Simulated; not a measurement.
# Co3O4 (Fd-3m): seeking the equilibrium cell

Aim: the volume at which the pressure of Co3O4 (Fd-3m) vanishes.

The COD entry's cell or inner coordinates are ideal or old and differ from later refinements, so a difference from it is no clean test against experiment.

Method: DFT PBE, scalar-relativistic, plane waves, PAW.

### Step 1. The structure to begin with

It takes space group Fd-3m (No. 227, cubic). Conventional cell: a = 8.065 Å, b = 8.065 Å, c = 8.065 Å, α = 90.00°, β = 90.00°, γ = 90.00°. Around Co (site symmetry -3m) lie 6 O at 1.92 Å. Around Co (site symmetry -43m) lie 4 O at 1.93 Å. O (site symmetry 3m) has 4 Co at 1.92 to 1.93 Å as nearest neighbours.

Coordinates:

```
CELL_PARAMETERS angstrom
0.00000 4.03250 4.03250
4.03250 0.00000 4.03250
4.03250 4.03250 0.00000
ATOMIC_POSITIONS crystal
Co 0.62500 0.62500 0.62500
Co 0.12500 0.62500 0.62500
Co 0.62500 0.62500 0.12500
Co 0.62500 0.12500 0.62500
Co 0.00000 0.00000 0.00000
Co 0.25000 0.25000 0.25000
O 0.38800 0.38800 0.38800
O 0.41400 0.86200 0.86200
O 0.38800 0.38800 0.83600
O 0.86200 0.41400 0.86200
O 0.83600 0.38800 0.38800
O 0.86200 0.86200 0.86200
O 0.38800 0.83600 0.38800
O 0.86200 0.86200 0.41400
```

The moments start at Co 4.00 μB.

### Step 2. First run, at the start cell

Input file input.yaml:

```yaml
crystal:
  lattice:
    - [0.0, 4.0325, 4.0325]
    - [4.0325, 0.0, 4.0325]
    - [4.0325, 4.0325, 0.0]
  atoms:
    - { symbol: Co, position: [0.625, 0.625, 0.625], spin: 4.0 }
    - { symbol: Co, position: [0.125, 0.625, 0.625], spin: 4.0 }
    - { symbol: Co, position: [0.625, 0.625, 0.125], spin: 4.0 }
    - { symbol: Co, position: [0.625, 0.125, 0.625], spin: 4.0 }
    - { symbol: Co, position: [0.0, 0.0, 0.0], spin: 4.0 }
    - { symbol: Co, position: [0.25, 0.25, 0.25], spin: 4.0 }
    - { symbol: O, position: [0.388, 0.388, 0.388] }
    - { symbol: O, position: [0.414, 0.862, 0.862] }
    - { symbol: O, position: [0.388, 0.388, 0.836] }
    - { symbol: O, position: [0.862, 0.414, 0.862] }
    - { symbol: O, position: [0.836, 0.388, 0.388] }
    - { symbol: O, position: [0.862, 0.862, 0.862] }
    - { symbol: O, position: [0.388, 0.836, 0.388] }
    - { symbol: O, position: [0.862, 0.862, 0.414] }
basis:
  ecutwfc: 420
  ecutrho_ratio: 4
kpoints:
  mp_grid: { grid: [8, 8, 8] }
hamiltonian:
  xc: pbe
scf:
  occupations: { method: gaussian, width: 0.05 }
output:
  forces: true
  stress: true
  eigenvalues: true
  populations: true
magnetization:
  spin_polarized: true
relax:
  f_tol: 0.01
  max_steps: 60
  cell: { stress_tol: 0.04 }
```

The run is started by

```
> dft run input.yaml --threads 4 --pin off --max-ram 10240MiB --backend cpu --events-out ev --progress --plain --runs-dir out
```

The log of the run:

```text
Warning: where an SCF of this run starts from atoms to list the orders of its open shells, Co (sites 0, 1, 2, 3, 4, 5, from 0) starts with 3.00 μB on its 3d shell, in the place of the 4.00 μB that the deck gives it: its open shells can hold no more by Hund's first rule. To start from spheres of the given moment, type scf.initial_density.shell_occupations: []
Warning: RAYON_NUM_THREADS=4 ignored (pool sized by the plan → 4); use --threads N
Engine: dft, x86_64-unknown-linux-gnu
Pseudopotentials: kind: paw
Pseudopotential: Co, paw, valence charge 17, recommended cutoff 420 eV (normal), Co.paw
Pseudopotential: O, paw, valence charge 6, recommended cutoff 420 eV (normal), O.paw
Functional definition: PBE
  parameter kappa = 0.804
  parameter beta = 0.06672455060314922
  exchange = pbe_x(kappa = kappa, mu = beta*pi^2/3)
  correlation = pbe_c(beta = beta)
Crystal: 14 atoms, lattice volume = 131.145 Å³
Basis set: ecut = 420 eV, 2637 PW (Γ), exchange–correlation on 80×80×80 points (8 copies of the dense FFT grid, shifted against one another)
Bands: 105, of which v1, the nominal top of the filled ones, is band 75 counted from 1 (74 counted from 0)
Symmetry: 48 space group operations
Space group: Fd-3m (ITA 227), of the structure as read, at distance tolerance 5.1e-5 Å
Magnetic group: BNS 227.128 (UNI 1630), of the structure as read, at distance tolerance 5.1e-5 Å
k-points: 29 of 512
Non-local potential: Co, projectors of the file, l = 0: 3, l = 1: 2, l = 2: 3, l = 3: 1
Non-local potential: O, projectors of the file, l = 0: 2, l = 1: 2, l = 2: 1
PAW form: soft (Blöchl's): semilocal exchange-correlation on the pseudo side does not see the compensation charge
PAW one-centre angular grid: Co, 590 points (default); XC on 64 Gauss nodes
PAW one-centre angular grid: O, 110 points (default); XC on 64 Gauss nodes
Initial density: superposition of atomic densities (chi_scale 0.1, normalization cell, long waves kept (reshape's long-wave potential 0.03 eV rms))
Starting moments: Σ|m| = 24 μB on 6 of 14 sites
Initial wavefunctions: pseudopotential atomic-orbital guess
Functional: x = pbe(κ = 0.804, μ = 0.2195149727645171), c = pbe(β = 0.06672455060314922)
SCF iter   1: F=—  HF=-35280.261155 eV  |F-HF|=—  |Δ(HF+E_count)|=         —  Δρ=8.71e-2 (↑4.99e-2 ↓8.71e-2)  dr2=1.51e1  dr2_m=1.07e0  M=16.180 μB ∫|m|=16.180 μB  β_m=0.30  ethr=3.10e-3  ⟨swp⟩=6.1  Hψ=21456  notcnv=0  defer=6
Mixer restart at iter 1: flushing history
preconditioner: auto → Kerker (q_TF=auto, 2.790 Å⁻¹)  [metal: Δε(μ)=0.002 eV  Ē_g=13.829 eV  σ=0.050 eV  W_gap=0.03  n_scr=58 (ndim 8)  ℏωp=32.7 eV  f_vac=0.000  D(μ)=26.58/eV (n_scr^D=530)]
spin=Collinear: Kerker preconditioning applied to the charge; magnetization (m = ρ↑ − ρ↓) channel mixes plain (no charge-response kernel on spin).
SCF iter   2: F=—  HF=-35282.919603 eV  |F-HF|=—  |Δ(HF+E_count)|=    2.66e0  Δρ=5.47e-2 (↑2.42e-2 ↓5.47e-2)  dr2=4.33e0  dr2_m=8.75e-1  M=15.952 μB ∫|m|=15.953 μB  β_m=0.45  ethr=3.10e-3  ⟨swp⟩=2.5  Hψ=12014  notcnv=0  defer=944
SCF iter   3: F=—  HF=-35285.530019 eV  |F-HF|=—  |Δ(HF+E_count)|=    2.61e0  Δρ=4.67e-2 (↑3.11e-2 ↓4.67e-2)  dr2=1.64e0  dr2_m=1.48e0  M=14.327 μB ∫|m|=14.339 μB  β_m=0.72  ethr=2.89e-3  ⟨swp⟩=2.1  Hψ=8923  notcnv=0  defer=929
SCF iter   4: F=—  HF=-35286.785906 eV  |F-HF|=—  |Δ(HF+E_count)|=    1.26e0  Δρ=5.07e-2 (↑4.16e-2 ↓5.07e-2)  dr2=7.81e-1  dr2_m=2.42e0  M=11.926 μB ∫|m|=11.996 μB  β_m=0.86  ethr=1.09e-3  ⟨swp⟩=2.0  Hψ=8019  notcnv=0  defer=929
SCF iter   5: F=—  HF=-35287.476341 eV  |F-HF|=—  |Δ(HF+E_count)|=   6.90e-1  Δρ=5.55e-2 (↑5.55e-2 ↓5.10e-2)  dr2=7.32e-1  dr2_m=3.11e0  M=9.952 μB ∫|m|=10.118 μB  β_m=0.35  ethr=5.21e-4  ⟨swp⟩=2.0  Hψ=8752  notcnv=0  defer=965
SCF iter   6: F=-35288.683777 eV  HF=-35288.360289 eV  |F-HF|=3.23e-1  |Δ(HF+E_count)|=   8.84e-1  Δρ=6.32e-2 (↑4.76e-2 ↓6.32e-2)  dr2=1.13e0  dr2_m=3.43e0  M=7.872 μB ∫|m|=8.315 μB  β_m=0.28  ethr=4.88e-4  ⟨swp⟩=2.5  Hψ=11461  notcnv=0  defer=965
SCF iter   7: F=-35290.725044 eV  HF=-35291.775084 eV  |F-HF|=1.05e0  |Δ(HF+E_count)|=         —  Δρ=8.30e-2 (↑8.24e-2 ↓8.30e-2)  dr2=2.47e-1  dr2_m=8.06e0  M=6.000 μB ∫|m|=6.060 μB  β_m=1.00  ethr=4.88e-4  ⟨swp⟩=2.0  Hψ=7646  notcnv=0  defer=974
Mixer restart at iter 7: flushing history
SCF iter   8: F=—  HF=-35290.876232 eV  |F-HF|=—  |Δ(HF+E_count)|=   8.99e-1  Δρ=7.70e-3 (↑7.70e-3 ↓7.04e-3)  dr2=1.15e-1  dr2_m=3.96e-2  M=6.000 μB ∫|m|=6.044 μB  β_m=0.93  ethr=3.33e-5  ⟨swp⟩=3.0  Hψ=11807  notcnv=0  defer=974
SCF iter   9: F=—  HF=-35290.887345 eV  |F-HF|=—  |Δ(HF+E_count)|=   1.11e-2  Δρ=1.12e-2 (↑7.50e-3 ↓1.12e-2)  dr2=3.38e-1  dr2_m=1.50e-2  M=6.000 μB ∫|m|=6.055 μB  β_m=0.82  ethr=3.33e-5  ⟨swp⟩=2.5  Hψ=12279  notcnv=0  defer=973
SCF iter  10: F=—  HF=-35290.846316 eV  |F-HF|=—  |Δ(HF+E_count)|=   4.10e-2  Δρ=4.18e-3 (↑4.18e-3 ↓3.79e-3)  dr2=4.24e-2  dr2_m=1.17e-3  M=6.000 μB ∫|m|=6.049 μB  β_m=0.76  ethr=3.33e-5  ⟨swp⟩=2.5  Hψ=11317  notcnv=0  defer=973
SCF iter  11: F=—  HF=-35290.840078 eV  |F-HF|=—  |Δ(HF+E_count)|=   6.24e-3  Δρ=2.59e-3 (↑1.11e-3 ↓2.59e-3)  dr2=1.16e-2  dr2_m=9.76e-4  M=6.000 μB ∫|m|=6.051 μB  β_m=0.88  ethr=2.83e-5  ⟨swp⟩=2.4  Hψ=10595  notcnv=0  defer=968
SCF iter  12: F=—  HF=-35290.842028 eV  |F-HF|=—  |Δ(HF+E_count)|=   1.95e-3  Δρ=2.75e-3 (↑1.64e-3 ↓2.75e-3)  dr2=1.54e-2  dr2_m=6.12e-4  M=6.000 μB ∫|m|=6.052 μB  β_m=0.91  ethr=7.70e-6  ⟨swp⟩=2.8  Hψ=10571  notcnv=0  defer=968
SCF iter  13: F=—  HF=-35290.842239 eV  |F-HF|=—  |Δ(HF+E_count)|=   2.11e-4  Δρ=1.11e-3 (↑8.01e-4 ↓1.11e-3)  dr2=2.66e-3  dr2_m=1.20e-4  M=6.000 μB ∫|m|=6.053 μB  β_m=0.77  ethr=7.70e-6  ⟨swp⟩=2.0  Hψ=11020  notcnv=0  defer=968
SCF iter  14: F=—  HF=-35290.841880 eV  |F-HF|=—  |Δ(HF+E_count)|=   3.59e-4  Δρ=4.74e-4 (↑2.15e-4 ↓4.74e-4)  dr2=4.32e-4  dr2_m=2.79e-5  M=6.000 μB ∫|m|=6.054 μB  β_m=0.89  ethr=1.77e-6  ⟨swp⟩=3.0  Hψ=10370  notcnv=0  defer=968
SCF iter  15: F=—  HF=-35290.842018 eV  |F-HF|=—  |Δ(HF+E_count)|=   1.38e-4  Δρ=2.54e-4 (↑1.53e-4 ↓2.54e-4)  dr2=1.86e-4  dr2_m=5.01e-6  M=6.000 μB ∫|m|=6.054 μB  β_m=0.94  ethr=2.88e-7  ⟨swp⟩=1.3  Hψ=7338  notcnv=0  defer=968
SCF iter  16: F=—  HF=-35290.842019 eV  |F-HF|=—  |Δ(HF+E_count)|=   1.41e-6  Δρ=2.33e-5 (↑2.33e-5 ↓1.65e-5)  dr2=1.29e-6  dr2_m=6.43e-8  M=6.000 μB ∫|m|=6.054 μB  β_m=0.97  ethr=1.24e-7  ⟨swp⟩=2.3  Hψ=9263  notcnv=0  defer=968
SCF iter  17: F=—  HF=-35290.842020 eV  |F-HF|=—  |Δ(HF+E_count)|=   4.54e-7  Δρ=7.88e-6 (↑7.54e-6 ↓7.88e-6)  dr2=2.39e-7  dr2_m=1.11e-8  M=6.000 μB ∫|m|=6.054 μB  β_m=0.99  ethr=8.57e-10  ⟨swp⟩=2.0  Hψ=9742  notcnv=0  defer=968
SCF iter  18: F=—  HF=-35290.842020 eV  |F-HF|=—  |Δ(HF+E_count)|=   2.07e-8  Δρ=2.86e-6 (↑2.26e-6 ↓2.86e-6)  dr2=2.02e-8  dr2_m=7.50e-10  M=6.000 μB ∫|m|=6.054 μB  β_m=0.99  ethr=1.59e-10  ⟨swp⟩=2.1  Hψ=8576  notcnv=0  defer=968
SCF iter  19: F=-35290.842020 eV  HF=-35290.842020 eV  |F-HF|=4.00e-9  |Δ(HF+E_count)|=   1.28e-9  Δρ=1.57e-6 (↑6.38e-7 ↓1.57e-6)  dr2=4.68e-9  dr2_m=3.58e-10  M=6.000 μB ∫|m|=6.054 μB  ethr=1.35e-11  ⟨swp⟩=8.5  Hψ=25998  notcnv=0
at 2 of the mixer's solves, the last at iteration 6, it left a direction of its history that read negative out of its fit and stepped the other way along it
SCF 1 converged in 19 iterations: F = -35290.842020 eV  dr2 = 4.68e-9
relax step   1: F+E_penalty+E_count = -35290.84201975 eV  Δ(F+E_penalty+E_count) = +0.000e0 eV  max|allowed force component| = 7.124e-2 eV/Å  Δτ_max = 0.0000 Å  P = +3.250 GPa  Ω = 131.145 Å³  (19 SCF iters, dr2 threshold 1.00e-7 eV, accepted)
[... 18 lines left out ...]
relax step   2: F+E_penalty+E_count = -35290.85105983 eV  Δ(F+E_penalty+E_count) = -9.040e-3 eV  max|allowed force component| = 4.173e-2 eV/Å  Δτ_max = 0.0008 Å  P = +1.638 GPa  Ω = 132.010 Å³  energy of the carried Pulay correction = -4.714e-3 eV  (10 SCF iters, dr2 threshold 1.40e-6 eV, accepted)
[... 15 lines left out ...]
relax step   3: F+E_penalty+E_count = -35290.85127122 eV  Δ(F+E_penalty+E_count) = -2.114e-4 eV  max|allowed force component| = 4.364e-3 eV/Å  Δτ_max = 0.0014 Å  P = +0.026 GPa  Ω = 132.886 Å³  energy of the carried Pulay correction = -9.461e-3 eV  (10 SCF iters, dr2 threshold 1.40e-6 eV, accepted)
[... 16 lines left out ...]
relax step   4: F+E_penalty+E_count = -35290.86167480 eV  Δ(F+E_penalty+E_count) = -1.040e-2 eV  max|allowed force component| = 4.040e-3 eV/Å  Δτ_max = 0.0000 Å  P = +0.150 GPa  Ω = 132.886 Å³  stress off target by 1.50e-1 GPa  SCF on the basis re-selected at this cell (its energy is not comparable with the rows above)  (11 SCF iters)
[... 16 lines left out ...]
relax step   5: F+E_penalty+E_count = -35290.86128265 eV  Δ(F+E_penalty+E_count) = +3.922e-4 eV  max|allowed force component| = 2.216e-4 eV/Å  Δτ_max = 0.0002 Å  P = +0.005 GPa  Ω = 132.968 Å³  energy of the carried Pulay correction = -4.362e-4 eV  (10 SCF iters, dr2 threshold 5.60e-8 eV, accepted)
[... 10 lines left out ...]
relax step   6: F+E_penalty+E_count = -35290.86163814 eV  Δ(F+E_penalty+E_count) = -3.555e-4 eV  max|allowed force component| = 2.061e-4 eV/Å  Δτ_max = 0.0000 Å  P = +0.008 GPa  Ω = 132.968 Å³  stress off target by 7.52e-3 GPa  SCF on the basis re-selected at this cell (its energy is not comparable with the rows above)  (6 SCF iters)
basis re-selected at this cell: Δ(F+E_penalty+E_count) = -3.555e-4 eV, ΔP = +0.002 GPa vs the last step (what re-selecting the basis moved, of the pressure what is left beyond the Pulay correction that the steps carried, after the strain that the cell walked since its last selection, with what the two solves' SCF thresholds leave and, on support functions, any second-order correction that the steps lacked; it is no measure of the basis error at this ecutwfc). This SCF's stress stands 7.52e-3 GPa from its target on what of the cell is left free (relax.cell.stress_tol is 4.00e-2 GPa) and its largest allowed force component is 2.06e-4 eV/Å (relax.f_tol is 1.00e-2 eV/Å): within both
WARN: an SCF from ferrimagnetic starting moments (4.00, 4.00, 4.00, 4.00, -4.00, 4.00, 0.00, 0.00, 0.00, 0.00, 0.00, 0.00, 0.00, 0.00 Bohr magnetons, atom by atom) was not made, by what the run has read of turns of its moments that order reads lower: the deck asks for what bars it, or types moments that do (magnetization.spin_polarized, in the input reference, names some of the keys), or the run goes by scf.lower_state_search: light, the default, which as a rule tries one only behind a close that has lost an order of both signs, or on which an open d or half-filled 4f shell of a PAW file has lost a moment that was set nearer to Hund's than to what is left; or, under a Hubbard U, one that names an f shell that the input leaves bare beside given moments, or a larger moment for a shell of low spin that is given one. standard, with a start from the atoms, tries one behind each close (in a relaxation, ahead of its steps or at their end). To set out from that order, type those moments (crystal.atoms[].spin; where shells were raised to Hund's moment, beside crystal.symmetry.detect: false) under scf.lower_state_search: light. The bands of the close that named these starting moments, or of the one ahead of a search that led to it (under cold or Methfessel-Paxton smearing those of the Gaussian ahead of it) read a cost of -65.43 meV for the turn to them, carried on from a small turn (-65.43 by the pairs of d shells alone)
SCF converged after 6 iterations
Magnetization: 6.0000 μB (78.0000 up, 72.0000 down)
Absolute magnetization: 6.0804 μB (∫|ρ↑−ρ↓|, with the PAW one-centre terms)
Spin contamination: 0.1124 ħ² per cell (⟨S²⟩ above its minimum at these occupations)
Per-site moments (μB) at R_I (Å): [(0.10128683378684594, 0.7949657692271297), (0.10128683378684615, 0.7949657692271297), (0.10128683378684614, 0.7949657692271297), (0.10128683378684597, 0.7949657692271297), (2.1785312470915508, 0.7978833655506509), (2.1785312470915517, 0.7978833655506523), (0.07316758474301212, 0.7949657692271297), (0.07316758474301178, 0.7949657692271305), (0.07316758474301152, 0.7949657692271297), (0.07316758474301192, 0.7949657692271305), (0.07316758474301178, 0.7949657692271299), (0.07316758474301152, 0.7949657692271305), (0.07316758474301178, 0.7949657692271299), (0.07316758474301185, 0.7949657692271305)]
Free energy (F): -35290.861638 eV
Harris-Foulkes:  -35290.861638 eV  (|F-HF|=1.46e-11)
Internal energy: -35290.861638 eV  (E = F + TS)
E sigma→0 (E₀):  -35290.861638 eV
Fermi energy:    12.542491 eV
--- Per-component energies (eV) ---
  E_band       = -1997.013518
  E_kinetic    = 4086.647163
  E_local      = -23225.481795  (includes V_loc(G=0)·N_el)
  E_nonlocal   = 3132.364595
  E_hartree    = 9587.763112
  E_xc         = -1530.453726
  E_vxc        = -1966.306718  (∫ρ·V_xc dr)
  E_paw        = -10349.970204  (= ΣΔE_a)
  E_vpaw       = -3199.781918  (= ΣTr[D̂ρ^β])
  E_aug_tail   = 0.018967  (compensation charges beyond the density's cutoff)
  E_ewald      = -16991.749750
  E_smearing   = -0.000000  (= −TS)
  E_closure    = 0.000000  (closes the sum)
  Σ components = -35290.861638   (vs F -35290.861638, Δ=0.00e0)
--- Forces (eV/Å), atoms counted from 1 ---
  atom   1  Co     0.00000000    -0.00000000    -0.00000000
  atom   2  Co     0.00000000    -0.00000000     0.00000000
  atom   3  Co     0.00000000    -0.00000000     0.00000000
  atom   4  Co     0.00000000    -0.00000000     0.00000000
  atom   5  Co     0.00000000     0.00000000    -0.00000000
  atom   6  Co    -0.00000000    -0.00000000    -0.00000000
  atom   7  O     -0.00020611    -0.00020611    -0.00020611
  atom   8  O      0.00020611    -0.00020611    -0.00020611
  atom   9  O      0.00020611     0.00020611    -0.00020611
  atom  10  O     -0.00020611     0.00020611    -0.00020611
  atom  11  O     -0.00020611     0.00020611     0.00020611
  atom  12  O      0.00020611     0.00020611     0.00020611
  atom  13  O      0.00020611    -0.00020611     0.00020611
  atom  14  O     -0.00020611    -0.00020611     0.00020611
  max |Σ_I F_I| component: 1.21e-17 eV/Å
--- Stress (GPa, compression-positive) ---
        0.007525      -0.000000      -0.000000
       -0.000000       0.007525      -0.000000
       -0.000000      -0.000000       0.007525
  P = ⅓ Tr σ = 0.0075 GPa (0.075 kbar)
--- Band table (eV; the first three rows and the last of 58) ---
  k-point 0 ↑: bands = ["-84.2126", "-84.2125", "-82.8759", "-82.8700", "-82.8700", "-82.8700", "-47.4958", "-47.4958", "-47.4958", "-47.4946", "-47.4946", "-47.4946", "-46.2501", "-46.1954", "-46.1954", "-46.1954", "-46.1471", "-46.1471", "-46.1405", "-46.1405", "-46.1405", "-46.1258", "-46.1258", "-46.1258", "-8.3071", "-6.9026", "-6.6133", "-6.6133", "-6.6133", "-6.5780", "-6.5780", "-6.5780", "3.8568", "4.7894", "4.7894", "4.7894", "5.2828", "5.7081", "5.7081", "6.5906", "6.5906", "6.6677", "6.6677", "6.6677", "7.2673", "7.2673", "7.2673", "7.3048", "7.3048", "7.3048", "8.6740", "8.6740", "8.6740", "8.8275", "8.8275", "8.8275", "9.9893", "9.9893", "10.3628", "10.3628", "10.3628", "10.7409", "10.7409", "10.8216", "10.8216", "11.2845", "11.2845", "11.2845", "11.2999", "11.5888", "11.5888", "11.5888", "11.6606", "11.6606", "11.6606", "11.8480", "11.8480", "11.8480", "14.0334", "14.0334", "14.0334", "14.1336", "14.1336", "14.1336", "14.4124", "14.4124", "15.6534", "20.0494", "20.0494", "20.0494", "20.2378", "20.6265", "20.6265", "20.6265", "23.4024", "25.1234", "25.1234", "25.1234", "25.4820", "25.4820", "26.3844", "26.3844", "26.6269", "27.8283", "28.4696"]
[... 3 lines left out ...]
--- Relaxed structure (4 steps of the walk, 4 accepted, 2 SCFs on fresh bases) ---
  F+E_penalty+E_count = -35290.86163814 eV   max|allowed force component| = 2.061e-4 eV/Å   (the final SCF, on the basis selected at the relaxed cell)
  cell:  # Å, volume = 132.9678 Å³
    - [-7.08575173324543e-35, 4.051092176407762, 4.051092176407762]
    - [4.051092176407762, -9.872283313735207e-35, 4.051092176407762]
    - [4.051092176407762, 4.051092176407762, 1.3614197150392903e-34]
  atoms:
    - { symbol: Co, position: [0.6249999999999999, 0.6249999999999999, 0.6249999999999999] }
    - { symbol: Co, position: [0.12499999999999989, 0.6249999999999999, 0.6249999999999999] }
    - { symbol: Co, position: [0.6249999999999999, 0.6249999999999999, 0.12499999999999989] }
    - { symbol: Co, position: [0.6249999999999999, 0.12499999999999989, 0.6249999999999999] }
    - { symbol: Co, position: [-2.0525038913185408e-20, 1.5243742350728333e-20, 6.1215028337570586e-21] }
    - { symbol: Co, position: [0.24999999999999997, 0.24999999999999997, 0.24999999999999997] }
    - { symbol: O, position: [0.38783284166579596, 0.38783284166579596, 0.38783284166579596] }
    - { symbol: O, position: [0.4134985249973874, 0.862167158334204, 0.8621671583342039] }
    - { symbol: O, position: [0.38783284166579596, 0.38783284166579596, 0.8365014750026118] }
    - { symbol: O, position: [0.862167158334204, 0.4134985249973874, 0.8621671583342039] }
    - { symbol: O, position: [0.8365014750026118, 0.38783284166579596, 0.3878328416657959] }
    - { symbol: O, position: [0.862167158334204, 0.862167158334204, 0.862167158334204] }
    - { symbol: O, position: [0.38783284166579596, 0.8365014750026118, 0.3878328416657959] }
    - { symbol: O, position: [0.862167158334204, 0.862167158334204, 0.4134985249973874] }
--- Löwdin populations: 14 sites ---
  site symbol       q [e]    m [muB]
     0     Co     15.9484     0.0931
     1     Co     15.9484     0.0931
     2     Co     15.9484     0.0931
     3     Co     15.9484     0.0931
     4     Co     15.8611     2.3507
     5     Co     15.8611     2.3507
     6      O      6.7354     0.1068
     7      O      6.7354     0.1068
     8      O      6.7354     0.1068
     9      O      6.7354     0.1068
    10      O      6.7354     0.1068
    11      O      6.7354     0.1068
    12      O      6.7354     0.1068
    13      O      6.7354     0.1068
  spilling = 0.004009 (of n_electrons = 150.000000)
```

Caution: the run may have ended on a state that is not the lowest.

It took 2.6 min on 4 threads of Intel Xeon at 2.70GHz, shared host; peak memory 1.1 GiB.

How the relaxation went:

| step | energy from step 1 (meV/atom) | largest force component (eV/Å) | pressure (GPa) | volume (Å³/atom) |
| --- | --- | --- | --- | --- |
| 1 | 0.0 | 0.071 | 3.25 | 9.368 |
| 2 | -0.6 | 0.042 | 1.64 | 9.429 |
| 3 | -0.7 | 0.004 | 0.03 | 9.492 |
| 4 | -1.4 | 0.004 | 0.15 | 9.492 |
| 5 | -1.4 | 0.000 | 0.01 | 9.498 |
| 6 | -1.4 | 0.000 | 0.01 | 9.498 |

Step 1 is the start. Step 4 repeats a cell on a basis chosen anew, so the energy can jump there without a move. Step 6 repeats the geometry before it on a plane-wave basis chosen anew for the final cell, which leaves the energy as it was. The run keeps the 48 symmetry operations that it found, so it can't reach a distortion that breaks them.

This gives: volume 9.498 Å³/atom, pressure 0.01 GPa, gap on the mesh 0.36 eV, moments in the atoms' spheres Co 0.10, 2.18; O 0.07 μB.

### Step 3. Summary of results

```
              quantity                                                                      value
                volume                                                              9.498 Å³/atom
              pressure                                                                   0.01 GPa
     conventional cell  a = 8.102 Å, b = 8.102 Å, c = 8.102 Å, α = 90.00°, β = 90.00°, γ = 90.00°
       gap on the mesh                                                                    0.36 eV
moments in the spheres                                                   Co 0.10, 2.18; O 0.07 μB
```

In words: The volume went from 9.37 to 9.50 Å³/atom (+1.4 %), where 0.01 GPa is left. Only the order of the starting moments is followed; others weren't tried in this session.

These are semilocal Kohn-Sham gaps, which aren't the measured quantity. Such gaps usually fall short of the measured ones.
